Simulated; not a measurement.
# InSb: a Sb vacancy

What does a Sb vacancy do to the electrons of InSb (Cmc2_1 host)? The defect is relaxed in a supercell and its densities are compared with the perfect crystal's.

Program: an electronic-structure code. Level of theory: DFT PBE, scalar-relativistic, plane waves, PAW. These are calculated values, not measurements.

**1. Starting point**

The structure is orthorhombic, space group Cmc2_1 (No. 36). Conventional cell: a = 4.625 Å, b = 8.005 Å, c = 7.616 Å, α = 90.00°, β = 90.00°, γ = 90.00°. Around In (site symmetry m) lie 4 Sb at 2.84 to 2.85 Å. Sb (site symmetry m) has 4 In at 2.84 to 2.85 Å in its first shell of neighbours.

As a file:

```cif
data_structure
_symmetry_space_group_name_H-M 'Cmc2_1'
_symmetry_Int_Tables_number 36
_cell_length_a 4.6251
_cell_length_b 8.0052
_cell_length_c 7.6163
_cell_angle_alpha 90.000
_cell_angle_beta 90.000
_cell_angle_gamma 90.000
_cell_volume 281.99
loop_
_atom_site_label
_atom_site_type_symbol
_atom_site_symmetry_multiplicity
_atom_site_Wyckoff_symbol
_atom_site_fract_x
_atom_site_fract_y
_atom_site_fract_z
_atom_site_occupancy
In1 In 4 a 0.50000 0.83188 0.51185 1
Sb1 Sb 4 a 0.50000 0.83450 0.13815 1
```

The runs take a perfect supercell of 48 atoms; the defect goes to fractional position (0.764, 0.098, 0.000).

**2. The perfect supercell**

input.yaml reads:

```yaml
crystal:
  lattice:
    - [0.0, 8.005246, 7.616298]
    - [0.0, -8.005246, 7.616298]
    - [13.875285, 0.0, -7.616298]
  atoms:
    - { symbol: In, position: [0.078134, 0.410015, 0.0] }
    - { symbol: In, position: [0.578134, 0.910015, 0.0] }
    - { symbol: In, position: [0.411467, 0.243348, 0.166667] }
    - { symbol: In, position: [0.911467, 0.743348, 0.166667] }
    - { symbol: In, position: [0.744801, 0.076682, 0.333333] }
    - { symbol: In, position: [0.244801, 0.576682, 0.333333] }
    - { symbol: In, position: [0.078134, 0.910015, 0.5] }
    - { symbol: In, position: [0.578134, 0.410015, 0.5] }
    - { symbol: In, position: [0.411467, 0.743348, 0.666667] }
    - { symbol: In, position: [0.911467, 0.243348, 0.666667] }
    - { symbol: In, position: [0.744801, 0.576682, 0.833333] }
    - { symbol: In, position: [0.244801, 0.076682, 0.833333] }
    - { symbol: In, position: [0.660015, 0.328134, 0.0] }
    - { symbol: In, position: [0.160015, 0.828134, 0.0] }
    - { symbol: In, position: [0.993348, 0.161467, 0.166667] }
    - { symbol: In, position: [0.493348, 0.661467, 0.166667] }
    - { symbol: In, position: [0.326682, 0.994801, 0.333333] }
    - { symbol: In, position: [0.826682, 0.494801, 0.333333] }
    - { symbol: In, position: [0.660015, 0.828134, 0.5] }
    - { symbol: In, position: [0.160015, 0.328134, 0.5] }
    - { symbol: In, position: [0.993348, 0.661467, 0.666667] }
    - { symbol: In, position: [0.493348, 0.161467, 0.666667] }
    - { symbol: In, position: [0.326682, 0.494801, 0.833333] }
    - { symbol: In, position: [0.826682, 0.994801, 0.833333] }
    - { symbol: Sb, position: [0.763676, 0.098175, 0.0] }
    - { symbol: Sb, position: [0.263676, 0.598175, 0.0] }
    - { symbol: Sb, position: [0.097009, 0.931508, 0.166667] }
    - { symbol: Sb, position: [0.597009, 0.431508, 0.166667] }
    - { symbol: Sb, position: [0.430343, 0.764842, 0.333333] }
    - { symbol: Sb, position: [0.930343, 0.264842, 0.333333] }
    - { symbol: Sb, position: [0.763676, 0.598175, 0.5] }
    - { symbol: Sb, position: [0.263676, 0.098175, 0.5] }
    - { symbol: Sb, position: [0.097009, 0.431508, 0.666667] }
    - { symbol: Sb, position: [0.597009, 0.931508, 0.666667] }
    - { symbol: Sb, position: [0.430343, 0.264842, 0.833333] }
    - { symbol: Sb, position: [0.930343, 0.764842, 0.833333] }
    - { symbol: Sb, position: [0.348175, 0.013676, 0.0] }
    - { symbol: Sb, position: [0.848175, 0.513676, 0.0] }
    - { symbol: Sb, position: [0.681508, 0.847009, 0.166667] }
    - { symbol: Sb, position: [0.181508, 0.347009, 0.166667] }
    - { symbol: Sb, position: [0.014842, 0.680343, 0.333333] }
    - { symbol: Sb, position: [0.514842, 0.180343, 0.333333] }
    - { symbol: Sb, position: [0.348175, 0.513676, 0.5] }
    - { symbol: Sb, position: [0.848175, 0.013676, 0.5] }
    - { symbol: Sb, position: [0.681508, 0.347009, 0.666667] }
    - { symbol: Sb, position: [0.181508, 0.847009, 0.666667] }
    - { symbol: Sb, position: [0.014842, 0.180343, 0.833333] }
    - { symbol: Sb, position: [0.514842, 0.680343, 0.833333] }
basis:
  ecutwfc: 420
  fft_grid_basis: typed
kpoints:
  mp_grid: { grid: [1, 1, 1] }
hamiltonian:
  xc: pbe
  pseudopotentials: { kind: paw }
scf:
  occupations: { method: gaussian, width: 0.05 }
output:
  forces: true
  stress: false
  eigenvalues: true
  bader: false
  write_density: true
  volumetric_format: npy
```

Command:

```sh
$ dft run input.yaml --threads 8 --pin off --max-ram 16384MiB --backend cpu --events-out ev --progress --plain --runs-dir out
```

Output (excerpt; [...] marks lines left out):

```text
Warning: the atoms were moved onto the symmetric positions of the space group found under crystal.symmetry.tolerance 1.0e-5 (fractional; no operation is sought that the atoms, as they stand in a round, miss by more than twice it, and no atom is moved by as much as it), and the run uses [...]
Warning: RAYON_NUM_THREADS=8 ignored (pool sized by the plan → 8); use --threads N
[...]
Pseudopotentials: kind: paw
Pseudopotential: In, paw, valence charge 13, recommended cutoff 420 eV (normal), In.paw
Pseudopotential: Sb, paw, valence charge 15, recommended cutoff 420 eV (normal), Sb.paw
Functional definition: PBE
[...]
Crystal: 48 atoms, lattice volume = 1691.962 Å³
Basis set: ecut = 420 eV, 33113 PW (Γ), exchange–correlation on 150×150×216 points (8 copies of the dense FFT grid, shifted against one another)
[...]
SCF iter   8: F=-289980.708218 eV  HF=-289980.708218 eV  |F-HF|=3.18e-8  |Δ(HF+E_count)|=   4.16e-8  Δρ=1.45e-6  dr2=2.77e-8  ethr=1.49e-11  ⟨swp⟩=13.0  Hψ=2219  notcnv=0
[...]
SCF converged after 8 iterations
Free energy (F): -289980.708218 eV
[...]
E sigma→0 (E₀):  -289980.681215 eV
Entropy (-TS):   -0.054007 eV (-1.125 meV/atom)
Fermi energy:    6.980323 eV
[...]
--- Forces (eV/Å), atoms counted from 1 ---
  atom   1  In    -0.00000000    -0.08035601     0.08887787
  atom   2  In    -0.00000000    -0.08035601     0.08887787
  atom   3  In    -0.00000000    -0.08035601     0.08887787
  atom   4  In    -0.00000000    -0.08035601     0.08887787
  atom   5  In    -0.00000000    -0.08035601     0.08887787
  atom   6  In    -0.00000000    -0.08035601     0.08887787
  atom   7  In    -0.00000000    -0.08035601     0.08887787
  atom   8  In    -0.00000000    -0.08035601     0.08887787
[...]
--- Band table (eV) ---
[...]
```

It took 9.1 s on 8 threads of Arm Neoverse V2, shared host; peak memory 2.2 GiB.

[end of part 1 of 4]
